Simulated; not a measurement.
**AlAsH3 (doublet): correlated methods under varied settings**

What do other methods and options give for AlAsH3 (doublet) at this geometry, and how long do they take?

Method: the settings change from run to run; program: unnamed code, Gaussian basis.

24 further runs of the same task are left out: 3 for a known fault of the program, 9 that didn't finish, 12 set aside as unsound or not needed.

## (1) The system

The geometry is a PBE0/def2-TZVP stationary point (not a proven minimum). No spin-orbit coupling is included. The filled d shell of As may be among the frozen orbitals whatever the setting's name suggests; the logs give the count.

5 atoms, charge 0, spin multiplicity 2.

Atoms are counted from 1 here; the program's logs count them from 0.

Bond lengths: Al1–As2 2.440 Å, Al1–H3 1.587 Å, Al1–H4 1.587 Å, As2–H5 1.528 Å. Angles: As2–Al1–H3 121.9°, As2–Al1–H4 117.9°, H3–Al1–H4 120.2°, Al1–As2–H5 91.0°.

## (2) MP2 on ROHF/cc-pVDZ

in.yaml

```yaml
crystal:
  periodic: [false, false, false]
  atoms:
    - {symbol: Al, position_ang: [0.000000, 0.020463, 1.750773]}
    - {symbol: As, position_ang: [0.000000, -0.027757, -0.688843]}
    - {symbol: H, position_ang: [0.000000, 1.383794, 2.563130]}
    - {symbol: H, position_ang: [0.000000, -1.367803, 2.519896]}
    - {symbol: H, position_ang: [0.000000, 1.499472, -0.746751]}
basis:
  gaussian: {orbitals: cc-pVDZ}
magnetization: {spin_polarized: false, initial_magnetization: 1}
correlation: {method: mp2, electrons: outside_noble_gas}
output: {forces: true}
```

Run with:

```bash
dft run in.yaml --threads 1 --pin off --events-out ev --progress --plain --max-ram 2393MiB
```

Log:

```text
Functional definition: HF
  name "HF"
  cite "Fock, Z. Phys. 61, 126 (1930) doi:10.1007/BF01340294"
  parent pbe
  exchange = exact_x
  correlation = 0
639 factors; integrals over basis functions are off by at most 1.3e-3 eV
mean field evaluation 1: about -67424.1995 eV, gradient 9.5e0 eV
mean field evaluation 2: about -67424.2119 eV, gradient 9.6e0 eV
mean field evaluation 4: about -67424.8161 eV, gradient 5.8e-1 eV
mean field evaluation 8: about -67424.8189 eV, gradient 1.6e-4 eV
mean field evaluation 16: about -67424.6817 eV, gradient 2.0e0 eV
mean field -67424.81893315 eV, -2477.8163936095 hartree, gradient 1.8e-6 eV, S^2 0.750000; 2 other end points of the search recorded, 0 dependent functions left out
mean field evaluation 32: about -67424.9036 eV, gradient 4.5e-1 eV
19 core orbitals not correlated: weight in the atoms' cores, before any rotation towards them, 1.000 or more for the frozen orbitals, at most 0.000 for the correlated occupied ones
reference -67424.81893315 eV, -2477.8163936095 hartree; 6, 5 occupied and 35, 36 virtual orbitals, 639 factors
second order -4.27543840 eV of doubles, -0.05409968 eV of singles
the calculation of the forces begins
Total energy: -67429.14847123 eV, -2477.9755011994 hartree
Atom 0 at     0.000000     0.020463     1.750773 Å, force    -0.000000    -0.011348     0.229588 eV/Å
Atom 1 at     0.000000    -0.027757    -0.688843 Å, force     0.000000     0.045780    -0.216326 eV/Å
Atom 2 at     0.000000     1.383794     2.563130 Å, force    -0.000000    -0.011823     0.000633 eV/Å
Atom 3 at     0.000000    -1.367803     2.519896 Å, force    -0.000000     0.010719     0.007166 eV/Å
Atom 4 at     0.000000     1.499472    -0.746751 Å, force     0.000000    -0.033329    -0.021062 eV/Å
Dipole moment:     0.000000     0.069684     0.054293 e Å
```

Run time: 13 s. Hardware: 1 thread of Intel Xeon at 2.50GHz, shared host.

## (3) CCSD(T) on ROHF/cc-pVDZ

in.yaml: that of step 2 with these lines changed.

```diff
@@ -11,3 +11,3 @@
 magnetization: {spin_polarized: false, initial_magnetization: 1}
-correlation: {method: mp2, electrons: outside_noble_gas}
+correlation: {method: ccsd_t, electrons: valence}
 output: {forces: true}
```

Launched as before.

Log, cut to the lines that bear on the results:

```text
Functional definition: HF
  name "HF"
  cite "Fock, Z. Phys. 61, 126 (1930) doi:10.1007/BF01340294"
  parent pbe
[...]
639 factors; integrals over basis functions are off by at most 1.3e-3 eV
[...]
mean field -67424.81893315 eV, -2477.8163936095 hartree, gradient 1.8e-6 eV, S^2 0.750000; 3 other end points of the search recorded, 0 dependent functions left out
determinant -67424.81893315 eV, -2477.8163936095 hartree, with singles and doubles -67430.61014058 eV, -2478.0292165571 hartree
determinant -67423.30215731 eV, -2477.7606531256 hartree, with singles and doubles -67429.25145947 eV, -2477.9792859474 hartree
14 core orbitals not correlated: weight in the atoms' cores, before any rotation towards them, 1.000 or more for the frozen orbitals, at most 0.000 for the correlated occupied ones
reference -67424.81893315 eV, -2477.8163936095 hartree; 11, 10 occupied and 35, 36 virtual orbitals, 639 factors
second order -4.76556288 eV of doubles, -0.05622840 eV of singles
cycle   1  -5.79110094 eV  change    1.1e-4 eV  update   3.4e-4
[...]
cycle   7  -5.79109801 eV  change    1.2e-6 eV  update   6.9e-7
perturbative correction -0.14795811 eV, -0.0054373602 hartree
[...]
Total energy: -67430.75798927 eV, -2478.0346498964 hartree
Atom 0 at     0.000000     0.020463     1.750773 Å, force    -0.000000    -0.012676     0.205002 eV/Å
Atom 1 at     0.000000    -0.027757    -0.688843 Å, force     0.000000    -0.066474    -0.243949 eV/Å
Atom 2 at     0.000000     1.383794     2.563130 Å, force     0.000000     0.033077     0.032268 eV/Å
Atom 3 at     0.000000    -1.367803     2.519896 Å, force    -0.000000    -0.034607     0.036518 eV/Å
Atom 4 at     0.000000     1.499472    -0.746751 Å, force    -0.000000     0.080679    -0.029839 eV/Å
Dipole moment:     0.000000     0.064274     0.033854 e Å
```

It took 54 s on 1 thread of Intel Xeon at 2.50GHz, shared host; peak memory 0.25 GiB.

From the report: correlation -5.9391 eV; T1 0.012; largest double amplitude 0.04.

## (4) BCCD/cc-pVDZ

in.yaml: that of step 3 with these lines changed.

```diff
@@ -11,3 +11,3 @@
 magnetization: {spin_polarized: false, initial_magnetization: 1}
-correlation: {method: ccsd_t, electrons: valence}
-output: {forces: true}
+hamiltonian: {xc: {name: PBE0}}
+correlation: {method: bccd, electrons: outside_noble_gas, diis_vectors: 12}
```

The command is unchanged.

Log, cut to the lines that bear on the results:

```text
Functional definition: PBE0
  name "PBE0"
  cite "Adamo & Barone, J. Chem. Phys. 110, 6158 (1999) doi:10.1063/1.478522"
  cite "Perdew, Burke & Ernzerhof, Phys. Rev. Lett. 77, 3865 (1996) doi:10.1103/PhysRevLett.77.3865"
  parent pbe
[...]
639 factors; integrals over basis functions are off by at most 1.3e-3 eV
[...]
mean field -67474.70186783 eV, -2479.6495576471 hartree, gradient 5.7e-6 eV, S^2 0.750000; 2 other end points of the search recorded, 0 dependent functions left out
[...]
19 core orbitals not correlated: weight in the atoms' cores, before any rotation towards them, 1.000 or more for the frozen orbitals, at most 0.000 for the correlated occupied ones
reference -67424.46103324 eV, -2477.8032410306 hartree; 6, 5 occupied and 35, 36 virtual orbitals, 639 factors
second order -4.44220465 eV of doubles, -0.21128204 eV of singles
cycle   1  -5.30380107 eV  change   -6.5e-1 eV  update   6.0e-2
[...]
cycle   9  -5.53966808 eV  change    5.5e-6 eV  update   1.1e-5
Total energy: -67430.00070133 eV, -2478.0068200776 hartree
```

It took 19 s on 1 thread of Intel Xeon at 2.50GHz, shared host.

From the report: correlation -5.5397 eV; largest double amplitude 0.04.

## (5) CCSD(T) on ROHF/cc-pVDZ

in.yaml: that of step 4 with these lines changed.

```diff
@@ -11,3 +11,5 @@
 magnetization: {spin_polarized: false, initial_magnetization: 1}
-hamiltonian: {xc: {name: PBE0}}
-correlation: {method: bccd, electrons: outside_noble_gas, diis_vectors: 12}
+correlation: {method: ccsd_t, electrons: outside_noble_gas, diis_vectors: 12}
+accuracy: high
+scf: {lower_state_search: full}
+output: {forces: true}
```

The command is unchanged.

Log, cut to the lines that bear on the results:

```text
Functional definition: HF
  name "HF"
  cite "Fock, Z. Phys. 61, 126 (1930) doi:10.1007/BF01340294"
  parent pbe
[...]
1278 factors; integrals over basis functions are off by at most 4.5e-9 eV
[...]
mean field -67424.81900810 eV, -2477.8163963638 hartree, gradient 1.3e-8 eV, S^2 0.750000; 9 other end points of the search recorded, 0 dependent functions left out
[...]
determinant -67424.81900810 eV, -2477.8163963638 hartree, with singles and doubles -67430.15279849 eV, -2478.0124095452 hartree
determinant -67423.30223141 eV, -2477.7606558486 hartree, with singles and doubles -67428.79492817 eV, -2477.9625087315 hartree
19 core orbitals not correlated: weight in the atoms' cores, before any rotation towards them, 1.000 or more for the frozen orbitals, at most 0.000 for the correlated occupied ones
reference -67424.81900810 eV, -2477.8163963638 hartree; 6, 5 occupied and 35, 36 virtual orbitals, 1278 factors
second order -4.27548627 eV of doubles, -0.05409954 eV of singles
cycle   1  -5.33378371 eV  change    6.7e-6 eV  update   3.3e-4
[...]
cycle  16  -5.33378248 eV  change  -1.9e-10 eV  update  6.1e-10
perturbative correction -0.12634161 eV, -0.0046429685 hartree
[...]
Total energy: -67430.27913218 eV, -2478.0170522230 hartree
Atom 0 at     0.000000     0.020463     1.750773 Å, force     0.000000    -0.010199     0.265397 eV/Å
Atom 1 at     0.000000    -0.027757    -0.688843 Å, force    -0.000000    -0.137456    -0.307164 eV/Å
Atom 2 at     0.000000     1.383794     2.563130 Å, force    -0.000000     0.034775     0.034131 eV/Å
Atom 3 at     0.000000    -1.367803     2.519896 Å, force    -0.000000    -0.036675     0.038633 eV/Å
Atom 4 at     0.000000     1.499472    -0.746751 Å, force     0.000000     0.149555    -0.030997 eV/Å
Dipole moment:     0.000000     0.062099     0.029211 e Å
```

It took 62 s on 1 thread of Intel Xeon at 2.50GHz, shared host; peak memory 0.32 GiB.

From the report: correlation -5.4601 eV; T1 0.016; largest double amplitude 0.04.

## (6) CISD/def2-TZVP

in.yaml: that of step 5 with these lines changed.

```diff
@@ -9,7 +9,5 @@
 basis:
-  gaussian: {orbitals: cc-pVDZ}
+  gaussian: {orbitals: def2-TZVP}
 magnetization: {spin_polarized: false, initial_magnetization: 1}
-correlation: {method: ccsd_t, electrons: outside_noble_gas, diis_vectors: 12}
+correlation: {active_space: {ras: {orbitals: [5, 1, 78], electrons: 11, max_holes: 2, max_particles: 2}, fixed_orbitals: true}}
 accuracy: high
-scf: {lower_state_search: full}
-output: {forces: true}
```

Same command.

Log:

```text
Functional definition: HF
  name "HF"
  cite "Fock, Z. Phys. 61, 126 (1930) doi:10.1007/BF01340294"
  parent pbe
  exchange = exact_x
  correlation = 0
1665 factors; integrals over basis functions are off by at most 4.7e-9 eV
mean field evaluation 1: about -67425.1695 eV, gradient 1.0e1 eV
mean field evaluation 2: about -67425.1765 eV, gradient 1.0e1 eV
mean field evaluation 4: about -67425.8695 eV, gradient 9.6e-1 eV
mean field evaluation 8: about -67425.8724 eV, gradient 1.1e-3 eV
mean field evaluation 16: about -67425.7351 eV, gradient 2.2e0 eV
mean field -67425.87237249 eV, -2477.8551067914 hartree, gradient 1.8e-8 eV, S^2 0.750000; 2 other end points of the search recorded, 0 dependent functions left out
reference -67425.87237249 eV, -2477.8551067914 hartree; 25, 24 occupied and 78, 79 virtual orbitals, 1665 factors
state -67431.60819922 eV, -2478.0658945358 hartree
Total energy: -67431.60819922 eV, -2478.0658945358 hartree
```

It took 90 s on 1 thread of Intel Xeon at 2.50GHz, shared host; peak memory 0.47 GiB.

From the report: 217,271 determinants.

## (7) All runs side by side

Where basis and cores are those of an earlier UCCSDT(Q)/cc-pVDZ run (-67430.3144 eV), and the state is the same kind, the miss against it is given.

```csv
level,correlated,functions,energy (eV),from UCCSDT(Q) (meV),time
MP2 on ROHF/cc-pVDZ,outside noble gas,60,-67429.1485,1165.9,13 s
CCSD(T) on ROHF/cc-pVDZ,valence,60,-67430.7580,,54 s
BCCD/cc-pVDZ (on PBE0 orbitals),outside noble gas,60,-67430.0007,313.7,19 s
CCSD(T) on ROHF/cc-pVDZ,outside noble gas,60,-67430.2791,35.3,62 s
CISD/def2-TZVP,outside noble gas,103,-67431.6082,,90 s
```

## (8) Summary of results

| quantity | value |
| --- | --- |
| runs | 5 |
| quickest | MP2 on ROHF/cc-pVDZ, 13 s |
| slowest | CISD/def2-TZVP, 90 s |

In words: Total energies in different bases, with other cores or another treatment of relativity can't be set against each other. CISD/def2-TZVP took 7 times as long as MP2 on ROHF/cc-pVDZ; the jobs differ in more than the method. Among the correlated runs with a miss given, it spans +35 to +1166 meV. Cores frozen from Kohn-Sham orbitals shift the total energy.
